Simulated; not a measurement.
# CuF (singlet): PBE, r2SCAN, PBE0, B3LYP, wB97X-V over a scan of the distance Cu1–F2, def2-TZVPP

How well do these functionals follow the top wave-function level for CuF (singlet) over a scan of the distance Cu1–F2?

Computed with an electronic-structure code, Gaussian basis. Level: def2-TZVPP, all electrons in the functionals.

Plan: PBE, r2SCAN, PBE0, B3LYP, wB97X-V, at 1.580 Å; 1.765 Å; 1.978 Å; 2.412 Å; 3.320 Å; 4.844 Å.

3 further runs of the same task are left out: 3 for a known fault of the program. Runs told in other sessions of the task aren't counted.

### 1 The geometry

The geometry derives from a PBE0/def2-TZVP stationary point (not a proven minimum). One bond is set to the value named and the two fragments are kept rigid.

2 atoms, charge 0, spin multiplicity 1.

Atoms are counted from 1 here; the program's logs count them from 0.

Bond lengths: Cu1–F2 1.978 Å.

No dispersion term is added; wB97X-V holds VV10 nonlocal correlation. B3LYP takes the VWN-RPA correlation.

The geometry shown and the zero of energy belong to the point 1.978 Å. The yardstick, RCCSDT(Q), and other wave-function levels (R restricted, U unrestricted, valence and pair active spaces) come from earlier runs.

### 2 PBE, 1.580 Å

in.yaml reads:

```yaml
crystal:
  periodic: [false, false, false]
  atoms:
    - {symbol: Cu, position_ang: [0.000000, 0.000000, 0.000000]}
    - {symbol: F, position_ang: [0.000000, 0.000000, 1.580000]}
basis:
  gaussian: {orbitals: def2-TZVPP}
magnetization: {spin_polarized: true, initial_magnetization: 0}
hamiltonian: {xc: {name: PBE}}
output: {orbitals: {seedname: orbitals}}
```

On the command line:

```console
$ dft run in.yaml --threads 1 --pin off --events-out ev --progress --plain --max-ram 2816MiB --backend cpu
```

The program printed, shortened:

```text
Functional definition: PBE
  name "PBE"
  cite "Perdew, Burke & Ernzerhof, Phys. Rev. Lett. 77, 3865 (1996) doi:10.1103/PhysRevLett.77.3865"
  parent pbe
[...]
661 factors; their error is unknown
[...]
mean field -47349.34103832 eV, -1740.0561886224 hartree, gradient 4.3e-6 eV, S^2 0.000000; 1 other end points of the search recorded, 0 dependent functions left out
reference -47349.34107702 eV, -1740.0561900444 hartree; 19, 19 occupied and 76, 76 virtual orbitals, 661 factors
Total energy: -47349.34107702 eV, -1740.0561900444 hartree
```

Run time: 1.8 s. Hardware: 1 thread of AMD EPYC 7R13, shared host.

From the report: ⟨S²⟩ of the determinant 0.000 (pure singlet: 0.00).

### 3 PBE, 1.765 Å

in.yaml: that of step 2 with these lines changed.

```diff
@@ -4,3 +4,3 @@
     - {symbol: Cu, position_ang: [0.000000, 0.000000, 0.000000]}
-    - {symbol: F, position_ang: [0.000000, 0.000000, 1.580000]}
+    - {symbol: F, position_ang: [0.000000, 0.000000, 1.764798]}
 basis:
```

Same command.

The program printed, shortened:

```text
Functional definition: PBE
  name "PBE"
  cite "Perdew, Burke & Ernzerhof, Phys. Rev. Lett. 77, 3865 (1996) doi:10.1103/PhysRevLett.77.3865"
  parent pbe
[...]
661 factors; their error is unknown
[...]
mean field -47349.79048110 eV, -1740.0727053398 hartree, gradient 5.6e-5 eV, S^2 0.000000; 6 other end points of the search recorded, 0 dependent functions left out
reference -47349.79051803 eV, -1740.0727066968 hartree; 19, 19 occupied and 76, 76 virtual orbitals, 661 factors
Total energy: -47349.79051803 eV, -1740.0727066968 hartree
```

Wall time 4.8 s (1 thread of AMD EPYC 7R13, shared host).

From the report: ⟨S²⟩ of the determinant 0.000 (pure singlet: 0.00).

### 4 PBE, 1.978 Å

in.yaml reads:

```yaml
crystal:
  periodic: [false, false, false]
  atoms:
    - {symbol: Cu, position_ang: [0.000000, 0.000000, 0.000000]}
    - {symbol: F, position_ang: [0.000000, 0.000000, 1.978000]}
basis:
  gaussian: {orbitals: def2-TZVPP}
hamiltonian: {xc: {name: PBE}}
output: {orbitals: {seedname: orbitals}}
```

The command is unchanged.

The program printed, shortened:

```text
Functional definition: PBE
  name "PBE"
  cite "Perdew, Burke & Ernzerhof, Phys. Rev. Lett. 77, 3865 (1996) doi:10.1103/PhysRevLett.77.3865"
  parent pbe
[...]
661 factors; their error is unknown
[...]
mean field -47349.48237217 eV, -1740.0613825454 hartree, gradient 8.5e-5 eV, S^2 0.000000; 0 other end points of the search recorded, 0 dependent functions left out
reference -47349.48240443 eV, -1740.0613837309 hartree; 19, 19 occupied and 76, 76 virtual orbitals, 661 factors
Total energy: -47349.48240443 eV, -1740.0613837309 hartree
```

Wall time 0.82 s (1 thread of AMD EPYC 7R13, shared host).

### 5 PBE, 2.412 Å

in.yaml: that of step 4 with these lines changed.

```diff
@@ -4,3 +4,3 @@
     - {symbol: Cu, position_ang: [0.000000, 0.000000, 0.000000]}
-    - {symbol: F, position_ang: [0.000000, 0.000000, 1.978000]}
+    - {symbol: F, position_ang: [0.000000, 0.000000, 2.412000]}
 basis:
```

Same command.

The program printed, shortened:

```text
Functional definition: PBE
  name "PBE"
  cite "Perdew, Burke & Ernzerhof, Phys. Rev. Lett. 77, 3865 (1996) doi:10.1103/PhysRevLett.77.3865"
  parent pbe
[...]
661 factors; their error is unknown
[...]
mean field -47348.33482060 eV, -1740.0192108030 hartree, gradient 6.8e-5 eV, S^2 0.000000; 3 other end points of the search recorded, 0 dependent functions left out
reference -47348.33484929 eV, -1740.0192118573 hartree; 19, 19 occupied and 76, 76 virtual orbitals, 661 factors
Total energy: -47348.33484929 eV, -1740.0192118573 hartree
```

Wall time 2 s (1 thread of AMD EPYC 7R13, shared host).

From 1.978 Å: +110.7 kJ/mol.

### 6 PBE, 3.320 Å

in.yaml reads:

```yaml
crystal:
  periodic: [false, false, false]
  atoms:
    - {symbol: Cu, position_ang: [0.000000, 0.000000, 0.000000]}
    - {symbol: F, position_ang: [0.000000, 0.000000, 3.320000]}
basis:
  gaussian: {orbitals: def2-TZVPP}
magnetization: {spin_polarized: true, initial_magnetization: 0}
hamiltonian: {xc: {name: PBE}}
output: {orbitals: {seedname: orbitals}}
```

Same command.

The program printed, shortened:

```text
Functional definition: PBE
  name "PBE"
  cite "Perdew, Burke & Ernzerhof, Phys. Rev. Lett. 77, 3865 (1996) doi:10.1103/PhysRevLett.77.3865"
  parent pbe
[...]
661 factors; their error is unknown
[...]
mean field -47346.82240877 eV, -1739.9636306935 hartree, gradient 4.2e-6 eV, S^2 0.409534; 15 other end points of the search recorded, 0 dependent functions left out
reference -47346.82244984 eV, -1739.9636322028 hartree; 19, 19 occupied and 76, 76 virtual orbitals, 661 factors
Total energy: -47346.82244984 eV, -1739.9636322028 hartree
```

Run time: 16 s. Hardware: 1 thread of AMD EPYC 7R13, shared host.

From the report: ⟨S²⟩ of the determinant 0.410 (pure singlet: 0.00).

From 1.978 Å: +256.6 kJ/mol.

### 7 PBE, 4.844 Å

in.yaml: that of step 6 with these lines changed.

```diff
@@ -4,3 +4,3 @@
     - {symbol: Cu, position_ang: [0.000000, 0.000000, 0.000000]}
-    - {symbol: F, position_ang: [0.000000, 0.000000, 3.320000]}
+    - {symbol: F, position_ang: [0.000000, 0.000000, 4.844000]}
 basis:
```

Same command.

The program printed, shortened:

```text
Functional definition: PBE
  name "PBE"
  cite "Perdew, Burke & Ernzerhof, Phys. Rev. Lett. 77, 3865 (1996) doi:10.1103/PhysRevLett.77.3865"
  parent pbe
[...]
661 factors; their error is unknown
[...]
mean field -47346.24284414 eV, -1739.9423320860 hartree, gradient 8.8e-7 eV, S^2 0.655024; 16 other end points of the search recorded, 0 dependent functions left out
reference -47346.24288825 eV, -1739.9423337070 hartree; 19, 19 occupied and 76, 76 virtual orbitals, 661 factors
Total energy: -47346.24288825 eV, -1739.9423337070 hartree
```

Wall time 19 s (1 thread of AMD EPYC 7R13, shared host).

From the report: ⟨S²⟩ of the determinant 0.655 (pure singlet: 0.00). The determinant of PBE (⟨S²⟩ 0.66) is far from a pure spin state, so its energy mixes those of several spin states; that is harmless only where they are near-degenerate.

From 1.978 Å: +312.6 kJ/mol.

### 8 r2SCAN, 1.580 Å

in.yaml reads:

```yaml
crystal:
  periodic: [false, false, false]
  atoms:
    - {symbol: Cu, position_ang: [0.000000, 0.000000, 0.000000]}
    - {symbol: F, position_ang: [0.000000, 0.000000, 1.580000]}
basis:
  gaussian: {orbitals: def2-TZVPP}
magnetization: {spin_polarized: true, initial_magnetization: 0}
hamiltonian: {xc: {name: r2SCAN}}
output: {forces: true}
```

The command is unchanged.

The program printed, shortened:

```text
Functional definition: r2SCAN
  name "r2SCAN"
  cite "Furness, Kaplan, Ning, Perdew & Sun, J. Phys. Chem. Lett. 11, 8208 (2020) doi:10.1021/acs.jpclett.0c02405"
  cite "Furness, Kaplan, Ning, Perdew & Sun, J. Phys. Chem. Lett. 11, 9248 (2020) doi:10.1021/acs.jpclett.0c03077"
  parent r2scan
[...]
661 factors; their error is unknown
[...]
mean field -47356.93557779 eV, -1740.3352827999 hartree, gradient 7.2e-6 eV, S^2 0.000000; 2 other end points of the search recorded, 0 dependent functions left out
[...]
reference -47356.93559294 eV, -1740.3352833565 hartree; 19, 19 occupied and 76, 76 virtual orbitals, 661 factors
Total energy: -47356.93559294 eV, -1740.3352833565 hartree
Atom 0 at     0.000000     0.000000     0.000000 Å, force     0.000000     0.000000    -5.564878 eV/Å
Atom 1 at     0.000000     0.000000     1.580000 Å, force    -0.000000    -0.000000     5.564878 eV/Å
Dipole moment:     0.000000    -0.000000    -0.846300 e Å
```

Run time: 4.2 s. Hardware: 1 thread of AMD EPYC 7R13, shared host.

From the report: ⟨S²⟩ of the determinant 0.000 (pure singlet: 0.00).

### 9 r2SCAN, 1.765 Å

in.yaml reads:

```yaml
crystal:
  periodic: [false, false, false]
  atoms:
    - {symbol: Cu, position_ang: [0.000000, 0.000000, 0.000000]}
    - {symbol: F, position_ang: [0.000000, 0.000000, 1.764798]}
basis:
  gaussian: {orbitals: def2-TZVPP}
magnetization: {spin_polarized: true, initial_magnetization: 0}
hamiltonian: {xc: {name: r2SCAN}}
```

The command is unchanged.

The program printed, shortened:

```text
Functional definition: r2SCAN
  name "r2SCAN"
  cite "Furness, Kaplan, Ning, Perdew & Sun, J. Phys. Chem. Lett. 11, 8208 (2020) doi:10.1021/acs.jpclett.0c02405"
  cite "Furness, Kaplan, Ning, Perdew & Sun, J. Phys. Chem. Lett. 11, 9248 (2020) doi:10.1021/acs.jpclett.0c03077"
  parent r2scan
[...]
661 factors; their error is unknown
[...]
mean field -47357.31724102 eV, -1740.3493086651 hartree, gradient 2.6e-5 eV, S^2 0.000000; 2 other end points of the search recorded, 0 dependent functions left out
reference -47357.31725535 eV, -1740.3493091916 hartree; 19, 19 occupied and 76, 76 virtual orbitals, 661 factors
Total energy: -47357.31725535 eV, -1740.3493091916 hartree
```

It took 3.8 s on 1 thread of AMD EPYC 7R13, shared host.

From the report: ⟨S²⟩ of the determinant 0.000 (pure singlet: 0.00).

### 10 r2SCAN, 1.978 Å

in.yaml reads:

```yaml
crystal:
  periodic: [false, false, false]
  atoms:
    - {symbol: Cu, position_ang: [0.000000, 0.000000, 0.000000]}
    - {symbol: F, position_ang: [0.000000, 0.000000, 1.978000]}
basis:
  gaussian: {orbitals: def2-TZVPP}
hamiltonian: {xc: {name: r2SCAN}}
```

Launched as before.

The program printed, shortened:

```text
Functional definition: r2SCAN
  name "r2SCAN"
  cite "Furness, Kaplan, Ning, Perdew & Sun, J. Phys. Chem. Lett. 11, 8208 (2020) doi:10.1021/acs.jpclett.0c02405"
  cite "Furness, Kaplan, Ning, Perdew & Sun, J. Phys. Chem. Lett. 11, 9248 (2020) doi:10.1021/acs.jpclett.0c03077"
  parent r2scan
[...]
661 factors; their error is unknown
[...]
mean field -47356.94401919 eV, -1740.3355930157 hartree, gradient 1.5e-5 eV, S^2 0.000000; 0 other end points of the search recorded, 0 dependent functions left out
reference -47356.94402906 eV, -1740.3355933786 hartree; 19, 19 occupied and 76, 76 virtual orbitals, 661 factors
Total energy: -47356.94402906 eV, -1740.3355933786 hartree
```

It took 1.8 s on 1 thread of AMD EPYC 7R13, shared host.

### 11 r2SCAN, 2.412 Å

in.yaml reads:

```yaml
crystal:
  periodic: [false, false, false]
  atoms:
    - {symbol: Cu, position_ang: [0.000000, 0.000000, 0.000000]}
    - {symbol: F, position_ang: [0.000000, 0.000000, 2.412000]}
basis:
  gaussian: {orbitals: def2-TZVPP}
hamiltonian: {xc: {name: r2SCAN}}
```

Same command.

The program printed, shortened:

```text
Functional definition: r2SCAN
  name "r2SCAN"
  cite "Furness, Kaplan, Ning, Perdew & Sun, J. Phys. Chem. Lett. 11, 8208 (2020) doi:10.1021/acs.jpclett.0c02405"
  cite "Furness, Kaplan, Ning, Perdew & Sun, J. Phys. Chem. Lett. 11, 9248 (2020) doi:10.1021/acs.jpclett.0c03077"
  parent r2scan
[...]
661 factors; their error is unknown
[...]
mean field -47355.68823805 eV, -1740.2894439101 hartree, gradient 2.3e-5 eV, S^2 0.000000; 3 other end points of the search recorded, 0 dependent functions left out
reference -47355.68824671 eV, -1740.2894442282 hartree; 19, 19 occupied and 76, 76 virtual orbitals, 661 factors
Total energy: -47355.68824671 eV, -1740.2894442282 hartree
```

It took 4.3 s on 1 thread of AMD EPYC 7R13, shared host.

From 1.978 Å: +121.2 kJ/mol.

### 12 r2SCAN, 3.320 Å

in.yaml reads:

```yaml
crystal:
  periodic: [false, false, false]
  atoms:
    - {symbol: Cu, position_ang: [0.000000, 0.000000, 0.000000]}
    - {symbol: F, position_ang: [0.000000, 0.000000, 3.320000]}
basis:
  gaussian: {orbitals: def2-TZVPP}
magnetization: {spin_polarized: true, initial_magnetization: 0}
hamiltonian: {xc: {name: r2SCAN}}
output: {forces: true}
```

The command is unchanged.

The program printed, shortened:

```text
Functional definition: r2SCAN
  name "r2SCAN"
  cite "Furness, Kaplan, Ning, Perdew & Sun, J. Phys. Chem. Lett. 11, 8208 (2020) doi:10.1021/acs.jpclett.0c02405"
  cite "Furness, Kaplan, Ning, Perdew & Sun, J. Phys. Chem. Lett. 11, 9248 (2020) doi:10.1021/acs.jpclett.0c03077"
  parent r2scan
[...]
661 factors; their error is unknown
[...]
mean field -47354.14945657 eV, -1740.2328947335 hartree, gradient 1.1e-5 eV, S^2 0.498989; 16 other end points of the search recorded, 0 dependent functions left out
[...]
reference -47354.14947477 eV, -1740.2328954025 hartree; 19, 19 occupied and 76, 76 virtual orbitals, 661 factors
Total energy: -47354.14947477 eV, -1740.2328954025 hartree
Atom 0 at     0.000000     0.000000     0.000000 Å, force    -0.000000     0.000000     0.828869 eV/Å
Atom 1 at     0.000000     0.000000     3.320000 Å, force    -0.000000    -0.000000    -0.828869 eV/Å
Dipole moment:     0.000000     0.000000    -1.371555 e Å
```

Run time: 29 s. Hardware: 1 thread of AMD EPYC 7R13, shared host; peak memory 0.26 GiB.

From the report: ⟨S²⟩ of the determinant 0.499 (pure singlet: 0.00).

From 1.978 Å: +269.6 kJ/mol.

### 13 r2SCAN, 4.844 Å

in.yaml: that of step 12 with these lines changed.

```diff
@@ -4,3 +4,3 @@
     - {symbol: Cu, position_ang: [0.000000, 0.000000, 0.000000]}
-    - {symbol: F, position_ang: [0.000000, 0.000000, 3.320000]}
+    - {symbol: F, position_ang: [0.000000, 0.000000, 4.844000]}
 basis:
```

Same command.

The program printed, shortened:

```text
Functional definition: r2SCAN
  name "r2SCAN"
  cite "Furness, Kaplan, Ning, Perdew & Sun, J. Phys. Chem. Lett. 11, 8208 (2020) doi:10.1021/acs.jpclett.0c02405"
  cite "Furness, Kaplan, Ning, Perdew & Sun, J. Phys. Chem. Lett. 11, 9248 (2020) doi:10.1021/acs.jpclett.0c03077"
  parent r2scan
[...]
661 factors; their error is unknown
[...]
mean field -47353.60180603 eV, -1740.2127689474 hartree, gradient 2.6e-7 eV, S^2 0.707409; 16 other end points of the search recorded, 0 dependent functions left out
[...]
reference -47353.60182573 eV, -1740.2127696713 hartree; 19, 19 occupied and 76, 76 virtual orbitals, 661 factors
Total energy: -47353.60182573 eV, -1740.2127696713 hartree
Atom 0 at     0.000000     0.000000     0.000000 Å, force    -0.000000    -0.000000     0.123203 eV/Å
Atom 1 at     0.000000     0.000000     4.844000 Å, force    -0.000000     0.000000    -0.123203 eV/Å
Dipole moment:     0.000000    -0.000000    -1.370025 e Å
```

Wall time 43 s (1 thread of AMD EPYC 7R13, shared host); peak memory 0.25 GiB.

From the report: ⟨S²⟩ of the determinant 0.707 (pure singlet: 0.00). The determinant of r2SCAN (⟨S²⟩ 0.71) is far from a pure spin state, so its energy mixes those of several spin states; that is harmless only where they are near-degenerate.

From 1.978 Å: +322.5 kJ/mol.

(Continued in part 2 of 3.)
